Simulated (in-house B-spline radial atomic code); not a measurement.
# Np⁷⁺: binding energies from hole states

How tightly is each shell of Np⁷⁺ bound, and how much do the other electrons relax when one leaves?

Program: in-house B-spline radial atomic code version 1. Level of theory: Dirac-Hartree-Fock, average of configuration, Fermi nucleus, basis-set limit. These are calculated values, not measurements, unless marked.

## 1. The atom as given

| Property | Result |
| --- | --- |
| element | neptunium (Z = 93) |
| charge | +7 |
| electrons | 86 |
| configuration | [Xe] 4f14 5d10 5f1 6s2 6p5 |
| Hamiltonian | Dirac-Coulomb |
| nucleus | Fermi, rms radius 5.744 fm |

The outer shells:

[Xe] 4f14 5d10 5f1 6s2 6p5
```
[Xe] core
4f [↑↓][↑↓][↑↓][↑↓][↑↓][↑↓][↑↓]
5d [↑↓][↑↓][↑↓][↑↓][↑↓]
5f [↑ ][  ][  ][  ][  ][  ][  ]
6s [↑↓]
6p [↑↓][↑↓][↑ ]
```

The boxes draw the filling by Hund's rule, which heavy ions in jj coupling don't follow; these runs average over all states of the configuration.

Input settings:

```ini
Z = 93
electrons = 86.0
configuration = [Xe] 4f14 5d10 5f1 6s2 6p5
hamiltonian = dirac
method = hf
spin_polarised = False
nucleus = fermi
rms_radius = 5.743554869145866
mass_number = 237
atomic_mass = 237.04817164
speed_of_light = 137.035999084
```

This reference run was done before. Its total energy is -28836.957449 hartree, and its levels are (the highest eight at most):

```csv
orbital,occupation,energy (eV),<r> (bohr)
5p3/2,4,-321.78,0.7539
5d3/2,4,-215.12,0.8340
5d5/2,6,-205.76,0.8594
6s1/2,2,-142.13,1.367
6p1/2,1.66667,-117.89,1.469
6p3/2,3.33333,-104.35,1.618
5f5/2,0.428571,-97.610,1.131
5f7/2,0.571429,-96.454,1.147
```

## 2. The 5s hole

Changes to the settings of step 1:

```diff
@@ -1,4 +1,4 @@
 Z = 93
-electrons = 86.0
-configuration = [Xe] 4f14 5d10 5f1 6s2 6p5
+electrons = 85.0
+configuration = 1s2 2s2 2p6 3s2 3p6 3d10 4s2 4p6 4d10 4f14 5s1 5p6 5d10 5f1 6s2 6p5
 hamiltonian = dirac
```

Main fields of the result record, rounded:

```text
{
  "status": "converged",
  "scf [iteration, energy, orbital gradient]": [
    [1, -28800.3247555, 1.82],
    [2, -28817.9114128, 0.533],
    [3, -28820.2625646, 0.169],
    [4, -28820.4691084, 0.0587],
    [5, -28820.497177, 0.0135],
    [6, -28820.4993521, 0.00391],
    [7, -28820.4995112, 0.00031],
    [8, -28820.4995124, 3.12e-05],
    [9, -28820.4995124, 1.22e-06],
    [10, -28820.4995124, 1.12e-07]
  ],
  "energy [hartree]": {"total": -28820.4995124, "kinetic": 35427.925635, "nuclear": -74127.2731423, "coulomb": 10347.1250331, "exact_exchange": -468.277038167},
  "breit [hartree]": {"gaunt": 43.70828, "retardation": -4.603843, "frequency_dependence": -1.060399},
  "qed [hartree]": {"self_energy": 35.48042, "uehling": -8.997158, "wichmann_kroll": 0.4848924},
  "total_with_corrections [hartree]": -28755.4495481,
  "orbitals [hartree, bohr; first row names the columns]": [
    ["name", "occ", "eps", "<r>"],
    ["1s1/2", 2.0, -4397.7929, 0.01344],
    ["2s1/2", 2.0, -835.59463, 0.055594],
    ["2p1/2", 2.0, -805.24271, 0.045007],
    ["2p3/2", 4.0, -656.64474, 0.055334],
    ["3s1/2", 2.0, -218.35784, 0.14468],
    ["3p1/2", 2.0, -204.58907, 0.13596],
    ["3p3/2", 4.0, -169.90247, 0.15444],
    ["3d3/2", 4.0, -148.23744, 0.1333],
    ["3d5/2", 6.0, -141.29503, 0.13876],
    ["4s1/2", 2.0, -61.139792, 0.31444],
    ["4p1/2", 2.0, -54.892115, 0.31243],
    ["4p3/2", 4.0, -45.670515, 0.34749],
    ["4d3/2", 4.0, -35.658393, 0.34402],
    ["4d5/2", 6.0, -33.954619, 0.35465],
    ["4f5/2", 6.0, -20.747979, 0.34323],
    ["4f7/2", 8.0, -20.305267, 0.34843],
    ["5s1/2", 1.0, -17.677678, 0.65508],
    ["5p1/2", 2.0, -14.943097, 0.67699],
    ["5p3/2", 4.0, -12.692975, 0.74914],
    ["5d3/2", 4.0, -8.80464, 0.82274],
    ["5d5/2", 6.0, -8.4493824, 0.84707],
    ["5f5/2", 0.42857, -4.3915241, 1.0763],
    ["5f7/2", 0.57143, -4.3424272, 1.0904],
    ["6s1/2", 2.0, -5.9041765, 1.3326],
    ["6p1/2", 1.6667, -4.988102, 1.425],
    ["6p3/2", 3.3333, -4.4446209, 1.5645]
  ],
  "sum_r [bohr^k]": {"-1": 797.2248, "1": 38.70712, "2": 34.86982},
  "energy_minus_base [hartree]": 16.4579366,
  "energy_minus_base_with_corrections [hartree]": 16.4117529
}
```

Run time: 1.2 s. Hardware: 1 thread, shared host.

energy_minus_base is the energy less that of the reference run.

## 3. The 5p1/2 hole

In configurations, a minus sign after the shell means j = l − 1/2 and a plus sign j = l + 1/2; the count of electrons follows.

Changes to the settings of step 2:

```diff
@@ -2,3 +2,3 @@
 electrons = 85.0
-configuration = 1s2 2s2 2p6 3s2 3p6 3d10 4s2 4p6 4d10 4f14 5s1 5p6 5d10 5f1 6s2 6p5
+configuration = 1s2 2s2 2p6 3s2 3p6 3d10 4s2 4p6 4d10 4f14 5s2 5p-1 5p+4 5d10 5f1 6s2 6p5
 hamiltonian = dirac
```

From the record:

```text
{
  "status": "converged",
  "scf [iteration, energy, orbital gradient]": [
    [1, -28803.0751714, 1.83],
    [2, -28820.5306444, 0.466],
    [3, -28822.8223881, 0.14],
    [4, -28823.0255515, 0.0461],
    [5, -28823.0533508, 0.0133],
    [6, -28823.0554802, 0.004],
    [7, -28823.0556401, 0.000302],
    [8, -28823.0556414, 2.52e-05],
    [9, -28823.0556414, 1.12e-06],
    [10, -28823.0556414, 8.53e-08]
  ],
  "energy [hartree]": {"total": -28823.0556414, "kinetic": 35431.6414937, "nuclear": -74135.1912586, "coulomb": 10349.068637, "exact_exchange": -468.57451344},
  "breit [hartree]": {"gaunt": 43.69127, "retardation": -4.60225, "frequency_dependence": -1.060983},
  "qed [hartree]": {"self_energy": 35.51172, "uehling": -9.004999, "wichmann_kroll": 0.4852686},
  "total_with_corrections [hartree]": -28757.9977866,
  "orbitals [hartree, bohr; first row names the columns]": [
    ["name", "occ", "eps", "<r>"],
    ["1s1/2", 2.0, -4397.7982, 0.01344],
    ["2s1/2", 2.0, -835.58714, 0.055592],
    ["2p1/2", 2.0, -805.20604, 0.045008],
    ["2p3/2", 4.0, -656.62713, 0.055333],
    ["3s1/2", 2.0, -218.34632, 0.14466],
    ["3p1/2", 2.0, -204.5413, 0.13597],
    ["3p3/2", 4.0, -169.87721, 0.15444],
    ["3d3/2", 4.0, -148.20333, 0.1333],
    ["3d5/2", 6.0, -141.267, 0.13875],
    ["4s1/2", 2.0, -61.14113, 0.3141],
    ["4p1/2", 2.0, -54.829556, 0.31282],
    ["4p3/2", 4.0, -45.650929, 0.34759],
    ["4d3/2", 4.0, -35.617992, 0.34396],
    ["4d5/2", 6.0, -33.930781, 0.35475],
    ["4f5/2", 6.0, -20.711872, 0.34318],
    ["4f7/2", 8.0, -20.278255, 0.34857],
    ["5s1/2", 2.0, -17.506412, 0.65195],
    ["5p1/2", 1.0, -15.077135, 0.68123],
    ["5p3/2", 4.0, -12.753559, 0.74811],
    ["5d3/2", 4.0, -8.725519, 0.82558],
    ["5d5/2", 6.0, -8.4609781, 0.84661],
    ["5f5/2", 0.42857, -4.3704572, 1.0806],
    ["5f7/2", 0.57143, -4.3422104, 1.0905],
    ["6s1/2", 2.0, -5.9135024, 1.3344],
    ["6p1/2", 1.6667, -4.9749554, 1.4241],
    ["6p3/2", 3.3333, -4.4479875, 1.564]
  ],
  "sum_r [bohr^k]": {"-1": 797.3101, "1": 38.69178, "2": 34.84762},
  "energy_minus_base [hartree]": 13.9018077,
  "energy_minus_base_with_corrections [hartree]": 13.8635144
}
```

Run time: 1.2 s. Hardware: 1 thread, shared host.

## 4. The 5p3/2 hole

Input settings:

```ini
Z = 93
electrons = 85.0
configuration = 1s2 2s2 2p6 3s2 3p6 3d10 4s2 4p6 4d10 4f14 5s2 5p-2 5p+3 5d10 5f1 6s2 6p5
hamiltonian = dirac
method = hf
spin_polarised = False
nucleus = fermi
rms_radius = 5.743554869145866
mass_number = 237
atomic_mass = 237.04817164
speed_of_light = 137.035999084
```

From the record:

```text
{
  "status": "converged",
  "scf [iteration, energy, orbital gradient]": [
    [1, -28805.9031326, 1.82],
    [2, -28822.8737362, 0.455],
    [3, -28825.0311634, 0.133],
    [4, -28825.2223134, 0.0448],
    [5, -28825.2484529, 0.0145],
    [6, -28825.2504675, 0.00373],
    [7, -28825.2506167, 0.000307],
    [8, -28825.2506179, 2.8e-05],
    [9, -28825.2506179, 1.02e-06],
    [10, -28825.2506179, 8.23e-08]
  ],
  "energy [hartree]": {"total": -28825.2506179, "kinetic": 35440.1626966, "nuclear": -74151.6519843, "coulomb": 10354.9728998, "exact_exchange": -468.734229937},
  "breit [hartree]": {"gaunt": 43.7123, "retardation": -4.602365, "frequency_dependence": -1.056792},
  "qed [hartree]": {"self_energy": 35.51205, "uehling": -9.006503, "wichmann_kroll": 0.4853628},
  "total_with_corrections [hartree]": -28760.1687644,
  "orbitals [hartree, bohr; first row names the columns]": [
    ["name", "occ", "eps", "<r>"],
    ["1s1/2", 2.0, -4397.654, 0.01344],
    ["2s1/2", 2.0, -835.4855, 0.055592],
    ["2p1/2", 2.0, -805.12316, 0.045007],
    ["2p3/2", 4.0, -656.51806, 0.055335],
    ["3s1/2", 2.0, -218.2549, 0.14467],
    ["3p1/2", 2.0, -204.47381, 0.13596],
    ["3p3/2", 4.0, -169.77796, 0.15446],
    ["3d3/2", 4.0, -148.11888, 0.13331],
    ["3d5/2", 6.0, -141.1738, 0.13876],
    ["4s1/2", 2.0, -61.054985, 0.31418],
    ["4p1/2", 2.0, -54.787634, 0.31249],
    ["4p3/2", 4.0, -45.553158, 0.34809],
    ["4d3/2", 4.0, -35.552976, 0.3442],
    ["4d5/2", 6.0, -33.84463, 0.35484],
    ["4f5/2", 6.0, -20.640873, 0.34351],
    ["4f7/2", 8.0, -20.195445, 0.34868],
    ["5s1/2", 2.0, -17.477154, 0.65187],
    ["5p1/2", 2.0, -14.973406, 0.67715],
    ["5p3/2", 3.0, -12.728223, 0.76002],
    ["5d3/2", 4.0, -8.7786282, 0.82405],
    ["5d5/2", 6.0, -8.3781306, 0.8498],
    ["5f5/2", 0.42857, -4.3727834, 1.0808],
    ["5f7/2", 0.57143, -4.3124538, 1.0971],
    ["6s1/2", 2.0, -5.9048476, 1.3364],
    ["6p1/2", 1.6667, -4.9845121, 1.4266],
    ["6p3/2", 3.3333, -4.4447484, 1.5564]
  ],
  "sum_r [bohr^k]": {"-1": 797.4871, "1": 38.65787, "2": 34.82024},
  "energy_minus_base [hartree]": 11.7068311,
  "energy_minus_base_with_corrections [hartree]": 11.6925366
}
```

Run time: 1.2 s. Hardware: 1 thread, shared host.

## 5. The 5d3/2 hole

Input settings:

```ini
Z = 93
electrons = 85.0
configuration = 1s2 2s2 2p6 3s2 3p6 3d10 4s2 4p6 4d10 4f14 5s2 5p6 5d-3 5d+6 5f1 6s2 6p5
hamiltonian = dirac
method = hf
spin_polarised = False
nucleus = fermi
rms_radius = 5.743554869145866
mass_number = 237
atomic_mass = 237.04817164
speed_of_light = 137.035999084
```

From the record:

```text
{
  "status": "converged",
  "scf [iteration, energy, orbital gradient]": [
    [1, -28810.8682498, 1.82],
    [2, -28826.9817066, 0.412],
    [3, -28828.9505265, 0.127],
    [4, -28829.1280883, 0.0426],
    [5, -28829.1530215, 0.0123],
    [6, -28829.1548434, 0.00333],
    [7, -28829.1549839, 0.000287],
    [8, -28829.154985, 2.85e-05],
    [9, -28829.154985, 1.12e-06],
    [10, -28829.154985, 9.81e-08]
  ],
  "energy [hartree]": {"total": -28829.154985, "kinetic": 35444.3366433, "nuclear": -74164.5145306, "coulomb": 10360.3873705, "exact_exchange": -469.36446827},
  "breit [hartree]": {"gaunt": 43.72547, "retardation": -4.605647, "frequency_dependence": -1.059884},
  "qed [hartree]": {"self_energy": 35.51659, "uehling": -9.006419, "wichmann_kroll": 0.4853621},
  "total_with_corrections [hartree]": -28764.0617107,
  "orbitals [hartree, bohr; first row names the columns]": [
    ["name", "occ", "eps", "<r>"],
    ["1s1/2", 2.0, -4397.5297, 0.01344],
    ["2s1/2", 2.0, -835.40351, 0.055593],
    ["2p1/2", 2.0, -805.02304, 0.045008],
    ["2p3/2", 4.0, -656.44411, 0.055335],
    ["3s1/2", 2.0, -218.18345, 0.14467],
    ["3p1/2", 2.0, -204.39533, 0.13596],
    ["3p3/2", 4.0, -169.7124, 0.15445],
    ["3d3/2", 4.0, -148.0334, 0.13332],
    ["3d5/2", 6.0, -141.10367, 0.13876],
    ["4s1/2", 2.0, -60.991524, 0.31415],
    ["4p1/2", 2.0, -54.704683, 0.31254],
    ["4p3/2", 4.0, -45.50072, 0.34774],
    ["4d3/2", 4.0, -35.459584, 0.3447],
    ["4d5/2", 6.0, -33.780661, 0.35493],
    ["4f5/2", 6.0, -20.560592, 0.34352],
    ["4f7/2", 8.0, -20.127494, 0.34887],
    ["5s1/2", 2.0, -17.504476, 0.65261],
    ["5p1/2", 2.0, -14.864409, 0.67719],
    ["5p3/2", 4.0, -12.695661, 0.74948],
    ["5d3/2", 3.0, -8.7479866, 0.82492],
    ["5d5/2", 6.0, -8.4070059, 0.84955],
    ["5f5/2", 0.42857, -4.304845, 1.0917],
    ["5f7/2", 0.57143, -4.3089226, 1.0984],
    ["6s1/2", 2.0, -5.8970471, 1.3377],
    ["6p1/2", 1.6667, -4.9667123, 1.4308],
    ["6p3/2", 3.3333, -4.4381128, 1.5675]
  ],
  "sum_r [bohr^k]": {"-1": 797.6254, "1": 38.6094, "2": 34.74101},
  "energy_minus_base [hartree]": 7.80246401,
  "energy_minus_base_with_corrections [hartree]": 7.79959025
}
```

It took 1.2 s on 1 thread, shared host.

[end of part 1 of 2]
